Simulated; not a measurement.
# HfRh3: single points about a listed cell

Aim: see how energy, forces, stress and gap of HfRh3 answer to distortions along a subgroup's directions, distortions that keep the symmetry. Nothing is relaxed unless a step says so.

Method: DFT PBE, scalar-relativistic, plane waves, PAW.

**1. The starting structure**

The structure is cubic, space group Pm-3m (No. 221). The conventional cell has a = 3.911 Å, b = 3.911 Å, c = 3.911 Å, α = 90.00°, β = 90.00°, γ = 90.00°. Hf (site symmetry m-3m) is surrounded by 12 Rh at 2.77 Å. Rh (site symmetry 4/mmm) is surrounded by 4 Hf at 2.77 Å and 8 Rh at 2.77 Å.

Structure file:

```
Hf Rh
1.0
     3.91100    0.00000    0.00000
     0.00000    3.91100    0.00000
     0.00000    0.00000    3.91100
Hf Rh
1 3
Cartesian
  0.0000 0.0000 0.0000
  0.0000 1.9555 1.9555
  1.9555 0.0000 1.9555
  1.9555 1.9555 0.0000
```

The structure comes from the Crystallography Open Database.

**2. Strain and moves within the space group**

What differs from the listed cell: strain xx, yy, zz, yz, xz, xy = +2.5, +2.5, +2.5, +0.0, +0.0, +0.0 %.

Contents of input.yaml:

```yaml
crystal:
  lattice:
    - [4.01018296, 0.0, 0.0]
    - [0.0, 4.01018296, 0.0]
    - [0.0, 0.0, 4.01018296]
  atoms:
    - { symbol: Hf, position: [0.0, 0.0, 0.0] }
    - { symbol: Rh, position: [0.0, 0.5, 0.5] }
    - { symbol: Rh, position: [0.5, 0.0, 0.5] }
    - { symbol: Rh, position: [0.5, 0.5, 0.0] }
basis:
  ecutwfc: 420
kpoints:
  mp_grid: { grid: [12, 12, 12] }
hamiltonian:
  xc: pbe
scf:
  occupations: { method: gaussian, width: 0.1 }
output:
  forces: true
  stress: true
  eigenvalues: true
```

The run is started by

```console
$ dft run input.yaml --threads 1 --pin off --max-ram 1331MiB --backend cpu --events-out ev --progress --plain --runs-dir out
```

The log of the run, cut to the lines that bear on the results:

```text
Warning: RAYON_NUM_THREADS=1 ignored (pool sized by the plan → 1); use --threads N
[...]
Pseudopotentials: kind: paw
Pseudopotential: Hf, paw, valence charge 26, recommended cutoff 420 eV (normal), Hf.paw
Pseudopotential: Rh, paw, valence charge 17, recommended cutoff 420 eV (normal), Rh.paw
Functional definition: PBE
[...]
Crystal: 4 atoms, lattice volume = 64.490 Å³
Basis set: ecut = 420 eV, 1237 PW (Γ), exchange–correlation on 54×54×54 points (8 copies of the dense FFT grid, shifted against one another)
Bands: 47, of which v1, the nominal top of the filled ones, is band 39 counted from 1 (38 counted from 0)
Symmetry: 48 space group operations
Space group: Pm-3m (ITA 221), of the structure as read, at distance tolerance 4.0e-5 Å
k-points: 84 of 1728
[...]
SCF iter   1: F=—  HF=-34932.839175 eV  |F-HF|=—  |Δ(HF+E_count)|=         —  Δρ=8.13e-3  dr2=9.99e-3  ethr=1.77e-3  ⟨swp⟩=5.3  Hψ=11853  notcnv=0
[...]
SCF iter   7: F=-34932.840104 eV  HF=-34932.840104 eV  |F-HF|=1.86e-9  |Δ(HF+E_count)|=   1.96e-8  Δρ=6.20e-6  dr2=1.60e-8  ethr=1.30e-10  ⟨swp⟩=7.1  Hψ=14262  notcnv=0
[...]
SCF converged after 7 iterations
Free energy (F): -34932.840104 eV
[...]
E sigma→0 (E₀):  -34932.830059 eV
Entropy (-TS):   -0.020092 eV (-5.023 meV/atom)
Fermi energy:    20.588676 eV
[...]
--- Forces (eV/Å), atoms counted from 1 ---
  atom   1  Hf     0.00000000    -0.00000000    -0.00000000
  atom   2  Rh     0.00000000     0.00000000    -0.00000000
  atom   3  Rh     0.00000000    -0.00000000     0.00000000
  atom   4  Rh    -0.00000000    -0.00000000     0.00000000
[...]
--- Stress (GPa, compression-positive) ---
       -9.417938       0.000000       0.000000
        0.000000      -9.417938       0.000000
        0.000000       0.000000      -9.417938
  P = ⅓ Tr σ = -9.4179 GPa (-94.179 kbar)
--- Band table (eV; the first three rows and the last of 84) ---
[...]
```

Run time: 19 s. Hardware: 1 thread of an x86-64 CPU, shared host; peak memory 0.49 GiB.

**3. Again, with mp_grid.shift [0.5, 0.5, 0.5], chi_scale 0.3, mixing.algorithm msr1, mixing.beta 0.05, mixing.ndim 2**

Edit input.yaml of step 2 so:

```diff
@@ -13,3 +13,3 @@
 kpoints:
-  mp_grid: { grid: [12, 12, 12] }
+  mp_grid: { grid: [12, 12, 12], shift: [0.5, 0.5, 0.5] }
 hamiltonian:
@@ -18,5 +18,7 @@
   occupations: { method: gaussian, width: 0.1 }
+  initial_density: { chi_scale: 0.3 }
+  mixing: { algorithm: msr1, beta: 0.05, ndim: 2 }
 output:
   forces: true
+  eigenvalues: true
   stress: true
-  eigenvalues: true
```

The run is started by

```console
$ dft run input.yaml --threads 1 --pin off --max-ram 1331MiB --backend cpu --events-out ev --progress --plain --runs-dir out
```

The log of the run, cut to the lines that bear on the results:

```text
Warning: RAYON_NUM_THREADS=1 ignored (pool sized by the plan → 1); use --threads N
[...]
[... 4 set-up lines as earlier in the session ...]
[...]
Crystal: 4 atoms, lattice volume = 64.490 Å³
Basis set: ecut = 420 eV, 1237 PW (Γ), exchange–correlation on 54×54×54 points (8 copies of the dense FFT grid, shifted against one another)
Bands: 47, of which v1, the nominal top of the filled ones, is band 39 counted from 1 (38 counted from 0)
[... 2 set-up lines as earlier in the session ...]
k-points: 56 of 1728
[...]
SCF iter   1: F=—  HF=-35049.066008 eV  |F-HF|=—  |Δ(HF+E_count)|=         —  Δρ=7.00e-1  dr2=6.82e2  ethr=3.10e-3  ⟨swp⟩=5.8  Hψ=9792  notcnv=0
[...]
SCF iter  21: F=-34932.841876 eV  HF=-34932.841876 eV  |F-HF|=1.44e-8  |Δ(HF+E_count)|=   4.24e-8  Δρ=3.22e-6  dr2=9.83e-9  ethr=1.30e-10  ⟨swp⟩=10.9  Hψ=11021  notcnv=0
[...]
SCF converged after 21 iterations
Free energy (F): -34932.841876 eV
[...]
E sigma→0 (E₀):  -34932.830828 eV
Entropy (-TS):   -0.022096 eV (-5.524 meV/atom)
Fermi energy:    20.584121 eV
[...]
--- Forces (eV/Å), atoms counted from 1 ---
  atom   1  Hf    -0.00000000     0.00000000     0.00000000
  atom   2  Rh     0.00000000    -0.00000000    -0.00000000
  atom   3  Rh     0.00000000    -0.00000000     0.00000000
  atom   4  Rh     0.00000000     0.00000000     0.00000000
[...]
--- Stress (GPa, compression-positive) ---
       -9.394900       0.000000       0.000000
        0.000000      -9.394900       0.000000
        0.000000       0.000000      -9.394900
  P = ⅓ Tr σ = -9.3949 GPa (-93.949 kbar)
--- Band table (eV; the first three rows and the last of 56) ---
[...]
```

It took 33 s on 1 thread of an x86-64 CPU, shared host; peak memory 0.42 GiB.

| run | ending | energy change | pressure (GPa) | gap (eV) | force (eV/Å) | cycles | time |
| --- | --- | --- | --- | --- | --- | --- | --- |
| step 2 | converged | 0 | -9.4 | 0.00 | 0.00 | 7 | 19 s |
| variant | converged | -0.4 meV/atom | -9.4 | 0.00 | 0.00 | 21 | 33 s |

Changing the k-point mesh, start and mixing hardly moves the energy: -0.4 meV/atom. Cost: 21 SCF cycles against 7, 33 s against 19 s.

**4. Strain and moves within the space group**

Against the listed cell: strain xx, yy, zz, yz, xz, xy = +1.7, +1.7, +1.7, +0.0, +0.0, +0.0 %.

Edit input.yaml of step 2 so:

```diff
@@ -2,5 +2,5 @@
   lattice:
-    - [4.01018296, 0.0, 0.0]
-    - [0.0, 4.01018296, 0.0]
-    - [0.0, 0.0, 4.01018296]
+    - [3.97693946, 0.0, 0.0]
+    - [0.0, 3.97693946, 0.0]
+    - [0.0, 0.0, 3.97693946]
   atoms:
```

The run is started by

```console
$ dft run input.yaml --threads 1 --pin off --max-ram 1331MiB --backend cpu --events-out ev --progress --plain --runs-dir out
```

The log of the run, cut to the lines that bear on the results:

```text
Warning: RAYON_NUM_THREADS=1 ignored (pool sized by the plan → 1); use --threads N
[...]
[... 4 set-up lines as earlier in the session ...]
[...]
Crystal: 4 atoms, lattice volume = 62.899 Å³
Basis set: ecut = 420 eV, 1237 PW (Γ), exchange–correlation on 54×54×54 points (8 copies of the dense FFT grid, shifted against one another)
Bands: 47, of which v1, the nominal top of the filled ones, is band 39 counted from 1 (38 counted from 0)
[... 2 set-up lines as earlier in the session ...]
k-points: 84 of 1728
[...]
SCF iter   1: F=—  HF=-34932.910267 eV  |F-HF|=—  |Δ(HF+E_count)|=         —  Δρ=8.14e-3  dr2=9.70e-3  ethr=1.77e-3  ⟨swp⟩=5.3  Hψ=11923  notcnv=0  defer=1
[...]
SCF iter   7: F=-34932.911388 eV  HF=-34932.911388 eV  |F-HF|=1.07e-9  |Δ(HF+E_count)|=   5.17e-9  Δρ=6.45e-6  dr2=1.59e-8  ethr=1.30e-10  ⟨swp⟩=7.1  Hψ=14480  notcnv=0
[...]
SCF converged after 7 iterations
Free energy (F): -34932.911388 eV
[...]
E sigma→0 (E₀):  -34932.901741 eV
Entropy (-TS):   -0.019292 eV (-4.823 meV/atom)
Fermi energy:    21.222557 eV
[...]
--- Forces (eV/Å), atoms counted from 1 ---
  atom   1  Hf     0.00000000     0.00000000    -0.00000000
  atom   2  Rh     0.00000000     0.00000000     0.00000000
  atom   3  Rh     0.00000000    -0.00000000     0.00000000
  atom   4  Rh     0.00000000    -0.00000000    -0.00000000
[...]
--- Stress (GPa, compression-positive) ---
       -4.827434      -0.000000       0.000000
       -0.000000      -4.827434       0.000000
        0.000000       0.000000      -4.827434
  P = ⅓ Tr σ = -4.8274 GPa (-48.274 kbar)
--- Band table (eV; the first three rows and the last of 84) ---
[...]
```

It took 19 s on 1 thread of an x86-64 CPU, shared host; peak memory 0.49 GiB.

**5. A run with other settings**

Edit input.yaml of step 4 so:

```diff
@@ -12,2 +12,3 @@
   ecutwfc: 420
+  ecutrho_ratio: 2
 kpoints:
@@ -18,5 +19,6 @@
   occupations: { method: gaussian, width: 0.1 }
+  max_iter: 100
 output:
   forces: true
+  eigenvalues: true
   stress: true
-  eigenvalues: true
```

The run is started by

```console
$ dft run input.yaml --threads 1 --pin off --max-ram 1331MiB --backend cpu --events-out ev --progress --plain --runs-dir out
```

The log of the run, cut to the lines that bear on the results:

```text
Warning: basis.ecutrho_ratio = 2 (ecutrho = 840 eV) is below the records' recommended 1680 eV
settings of this run that can trade accuracy for cost: basis.ecutrho_ratio < 4. Do not mix this run's numbers with those of runs without the same settings; the input reference describes each key
Warning: RAYON_NUM_THREADS=1 ignored (pool sized by the plan → 1); use --threads N
[...]
[... 4 set-up lines as earlier in the session ...]
[...]
Crystal: 4 atoms, lattice volume = 62.899 Å³
Basis set: ecut = 420 eV, 1237 PW (Γ), exchange–correlation on 48×48×48 points (8 copies of the dense FFT grid, shifted against one another)
Bands: 47, of which v1, the nominal top of the filled ones, is band 39 counted from 1 (38 counted from 0)
[... 1 set-up line as earlier in the session ...]
[...]
SCF iter   7: F=-34932.913531 eV  HF=-34932.913531 eV  |F-HF|=2.76e-10  |Δ(HF+E_count)|=   4.54e-9  Δρ=6.48e-6  dr2=1.68e-8  ethr=1.30e-10  ⟨swp⟩=7.1  Hψ=14475  notcnv=0
[...]
SCF converged after 7 iterations
Free energy (F): -34932.913531 eV
[...]
E sigma→0 (E₀):  -34932.903889 eV
Entropy (-TS):   -0.019284 eV (-4.821 meV/atom)
Fermi energy:    21.222618 eV
[...]
--- Forces (eV/Å), atoms counted from 1 ---
  atom   1  Hf    -0.00000000     0.00000000    -0.00000000
  atom   2  Rh    -0.00000000    -0.00000000    -0.00000000
  atom   3  Rh    -0.00000000     0.00000000    -0.00000000
  atom   4  Rh    -0.00000000    -0.00000000    -0.00000000
[...]
--- Stress (GPa, compression-positive) ---
       -4.801549      -0.000000       0.000000
       -0.000000      -4.801549       0.000000
        0.000000       0.000000      -4.801549
  P = ⅓ Tr σ = -4.8015 GPa (-48.015 kbar)
--- Band table (eV; the first three rows and the last of 84) ---
[...]
settings of this run that can trade accuracy for cost: basis.ecutrho_ratio < 4. Do not mix this run's numbers with those of runs without the same settings; the input reference describes each key
```

Wall time 28 s (1 thread of an x86-64 CPU, shared host); peak memory 0.5 GiB.

**6. Can this result be trusted?**

The run converged and reported no error, with warnings (cutoff below recommended). Its log warns: «basis.ecutrho_ratio = 2 (ecutrho = 840 eV) is below the records' recommended 1680 eV»

The suspect setting: basis.ecutrho_ratio is 2. Such a setting often spoils a run (density grid too coarse). No harm here: the energy lies within 1 meV an atom of the sound run's.

To undo it: delete basis.ecutrho_ratio (the default then holds).

| run | ending | energy change | pressure (GPa) | gap (eV) | force (eV/Å) | cycles | time |
| --- | --- | --- | --- | --- | --- | --- | --- |
| step 4 | converged | 0 | -4.8 | 0.00 | 0.00 | 7 | 19 s |
| altered | converged | -0.5 meV/atom | -4.8 | 0.00 | 0.00 | 7 | 28 s |

Changing the numerical grids moves the energy by -0.5 meV/atom. The log warns that the cutoff is under what these potentials recommend, so the shift holds truncation error. Cost: the same number of cycles, 28 s against 19 s.

**7. Strain and moves within the space group**

Against the listed cell: strain xx, yy, zz, yz, xz, xy = +2.0, +2.0, +2.0, +0.0, +0.0, +0.0 %.

Edit input.yaml of step 4 so:

```diff
@@ -2,5 +2,5 @@
   lattice:
-    - [3.97693946, 0.0, 0.0]
-    - [0.0, 3.97693946, 0.0]
-    - [0.0, 0.0, 3.97693946]
+    - [3.98839869, 0.0, 0.0]
+    - [0.0, 3.98839869, 0.0]
+    - [0.0, 0.0, 3.98839869]
   atoms:
@@ -22 +22,2 @@
   eigenvalues: true
+  populations: true
```

The run is started by

```console
$ dft run input.yaml --threads 1 --pin off --max-ram 1331MiB --backend cpu --events-out ev --progress --plain --runs-dir out
```

The log of the run, cut to the lines that bear on the results:

```text
Warning: RAYON_NUM_THREADS=1 ignored (pool sized by the plan → 1); use --threads N
[...]
[... 4 set-up lines as earlier in the session ...]
[...]
Crystal: 4 atoms, lattice volume = 63.445 Å³
Basis set: ecut = 420 eV, 1237 PW (Γ), exchange–correlation on 54×54×54 points (8 copies of the dense FFT grid, shifted against one another)
Bands: 47, of which v1, the nominal top of the filled ones, is band 39 counted from 1 (38 counted from 0)
[... 2 set-up lines as earlier in the session ...]
k-points: 84 of 1728
[...]
SCF iter   1: F=—  HF=-34932.891090 eV  |F-HF|=—  |Δ(HF+E_count)|=         —  Δρ=8.14e-3  dr2=9.77e-3  ethr=1.77e-3  ⟨swp⟩=5.3  Hψ=11908  notcnv=0
[...]
SCF converged after 7 iterations
Free energy (F): -34932.892105 eV
[...]
E sigma→0 (E₀):  -34932.882322 eV
Entropy (-TS):   -0.019567 eV (-4.892 meV/atom)
Fermi energy:    21.001619 eV
[...]
--- Forces (eV/Å), atoms counted from 1 ---
  atom   1  Hf     0.00000000    -0.00000000    -0.00000000
  atom   2  Rh     0.00000000     0.00000000     0.00000000
  atom   3  Rh     0.00000000    -0.00000000     0.00000000
  atom   4  Rh     0.00000000     0.00000000     0.00000000
[...]
--- Stress (GPa, compression-positive) ---
       -6.479056      -0.000000       0.000000
       -0.000000      -6.479056       0.000000
        0.000000       0.000000      -6.479056
  P = ⅓ Tr σ = -6.4791 GPa (-64.791 kbar)
--- Band table (eV; the first three rows and the last of 84) ---
[...]
--- Löwdin populations: 4 sites ---
  site symbol       q [e]
     0     Hf     25.7455
     1     Rh     16.9674
     2     Rh     16.9674
     3     Rh     16.9674
  spilling = 0.004576 (of n_electrons = 77.000000)
```

Wall time 23 s (1 thread of an x86-64 CPU, shared host); peak memory 0.48 GiB.

Site by site:

| atom | Löwdin electrons |
| --- | --- |
| Hf1 | 25.75 |
| Rh2 | 16.97 |
| Rh3 | 16.97 |
| Rh4 | 16.97 |

The Löwdin counts miss 0.35 of the 77 electrons, which the atomic orbitals do not span, so they are no charges.

**8. A distortion that keeps the symmetry**

Against the listed cell: strain xx, yy, zz, yz, xz, xy = +0.0, +0.0, +0.0, +0.0, +0.0, +0.0 %.

Edit input.yaml of step 7 so:

```diff
@@ -2,5 +2,5 @@
   lattice:
-    - [3.98839869, 0.0, 0.0]
-    - [0.0, 3.98839869, 0.0]
-    - [0.0, 0.0, 3.98839869]
+    - [3.9117822, 0.0, 0.0]
+    - [0.0, 3.9117822, 0.0]
+    - [0.0, 0.0, 3.9117822]
   atoms:
@@ -22,2 +22,5 @@
   eigenvalues: true
-  populations: true
+  write_density: true
+  write_potential: true
+  elf: true
+  volumetric_format: npy
```

The run is started by

```console
$ dft run input.yaml --threads 1 --pin off --max-ram 1331MiB --backend cpu --events-out ev --progress --plain --runs-dir out
```

The log of the run, cut to the lines that bear on the results:

```text
Warning: RAYON_NUM_THREADS=1 ignored (pool sized by the plan → 1); use --threads N
[...]
[... 4 set-up lines as earlier in the session ...]
[...]
Crystal: 4 atoms, lattice volume = 59.858 Å³
Basis set: ecut = 420 eV, 1189 PW (Γ), exchange–correlation on 54×54×54 points (8 copies of the dense FFT grid, shifted against one another)
Bands: 47, of which v1, the nominal top of the filled ones, is band 39 counted from 1 (38 counted from 0)
[... 1 set-up line as earlier in the session ...]
Space group: Pm-3m (ITA 221), of the structure as read, at distance tolerance 3.9e-5 Å
k-points: 84 of 1728
[...]
SCF iter   1: F=—  HF=-34932.902764 eV  |F-HF|=—  |Δ(HF+E_count)|=         —  Δρ=8.18e-3  dr2=1.01e-2  ethr=1.77e-3  ⟨swp⟩=5.4  Hψ=12133  notcnv=0  defer=3
[...]
SCF iter   7: F=-34932.904145 eV  HF=-34932.904145 eV  |F-HF|=4.95e-9  |Δ(HF+E_count)|=   1.09e-7  Δρ=5.73e-6  dr2=1.12e-8  ethr=1.30e-10  ⟨swp⟩=9.3  Hψ=27254  notcnv=0
[...]
SCF converged after 7 iterations
Free energy (F): -34932.904145 eV
[...]
E sigma→0 (E₀):  -34932.895277 eV
Entropy (-TS):   -0.017737 eV (-4.434 meV/atom)
Fermi energy:    22.529577 eV
[...]
--- Forces (eV/Å), atoms counted from 1 ---
  atom   1  Hf     0.00000000     0.00000000    -0.00000000
  atom   2  Rh     0.00000000    -0.00000000    -0.00000000
  atom   3  Rh     0.00000000    -0.00000000    -0.00000000
  atom   4  Rh     0.00000000     0.00000000    -0.00000000
[...]
--- Stress (GPa, compression-positive) ---
        6.108617       0.000000       0.000000
        0.000000       6.108617       0.000000
        0.000000       0.000000       6.108617
  P = ⅓ Tr σ = 6.1086 GPa (61.086 kbar)
--- Band table (eV; the first three rows and the last of 84) ---
[...]
```

Run time: 26 s. Hardware: 1 thread of an x86-64 CPU, shared host; peak memory 0.47 GiB.

Density in the ac plane at y = 0.000 (fractional), which holds Hf and Rh.

Ten even steps from '0' (0.17 e/Å³) to '9' (35.56 e/Å³):
```
875310000000000000001357
543100000000000000000134
211000000000000000000011
000000000000000000000000
000000000000000000000000
000000000000000000000000
000000000011111000000000
000000000112221100000000
000000001123332110000000
000000001233433210000000
000000001123332110000000
000000000112221100000000
000000000011111000000000
000000000000000000000000
000000000000000000000000
000000000000000000000000
211000000000000000000011
543100000000000000000134
875310000000000000001357
986310000000000000001368
```
Columns run along a and rows up along c, over one cell in 24 and 20 even steps from the bottom left corner. Atoms in the plane (fractional): Hf at (0.00, 0.00), Rh at (0.50, 0.50).

ELF in the same plane.

Ten even steps from ' ' (0.10) to '@' (0.85):
```
@@@@@@@@%%++..    ....::::::....    ..++%%@@@@@@
@@@@@@%%**--      ..::::::::::..      --**%%@@@@
@@@@%%**==..    ..::::::::::::::..    ..==**%%@@
****==--..    ..::::::......::::::..    ..--==**
......      ..::::::::::::::::::::::..      ....
        ....::::--====++++++====--::::....      
      ..::::::--==**##########**==--::::::..    
......::::::::==**##%%%%%%%%%%##**==::::::::....
::::::::::::::==**%%%%@@@@@@%%%%**==::::::::::::
::::::::::..::==**%%%%@@@@@@%%%%**==::..::::::::
::::::::::::::==**%%%%@@@@@@%%%%**==::::::::::::
......::::::::==**##%%%%%%%%%%##**==::::::::....
      ..::::::--==**##########**==--::::::..    
        ....::::--====++++++====--::::....      
......      ..::::::::::::::::::::::..      ....
****==--..    ..::::::......::::::..    ..--==**
@@@@%%**==..    ..::::::::::::::..    ..==**%%@@
@@@@@@%%**--      ..::::::::::..      --**%%@@@@
@@@@@@@@%%++..    ....::::::....    ..++%%@@@@@@
%%@@@@@@%%++..      ..::::::..      ..++%%@@@@@@
```
Columns run along a and rows up along c, over one cell in 24 and 20 even steps from the bottom left corner. Atoms in the plane (fractional): Hf at (0.00, 0.00), Rh at (0.50, 0.50).

Both are smooth PAW fields of the valence electrons: close to the nuclei they are not physical.

**9. Summary of results**

| step | case | energy (meV/atom) | pressure (GPa) | largest force (eV/Å) | gap on the mesh (eV) |
| --- | --- | --- | --- | --- | --- |
| 2 | strain and moves within the space group | +0.0 | -9.4 | 0.00 | 0.00 |
| 4 | strain and moves within the space group | -17.9 | -4.8 | 0.00 | 0.00 |
| 7 | strain and moves within the space group | -13.1 | -6.5 | 0.00 | 0.00 |
| 8 | a distortion that keeps the symmetry | -16.3 | 6.1 | 0.00 | 0.00 |

Energies are counted from step 2, with the smearing taken to zero. A gap of 0.00 means a metal on the mesh.

**Reading.** In these cells pressure follows the volume: 6.1 GPa in the smallest cell, -9.4 GPa in the largest. The distorted cells of the listed formula and level are metallic on the mesh. Spin-orbit coupling is left out, which matters for the bands of Hf.
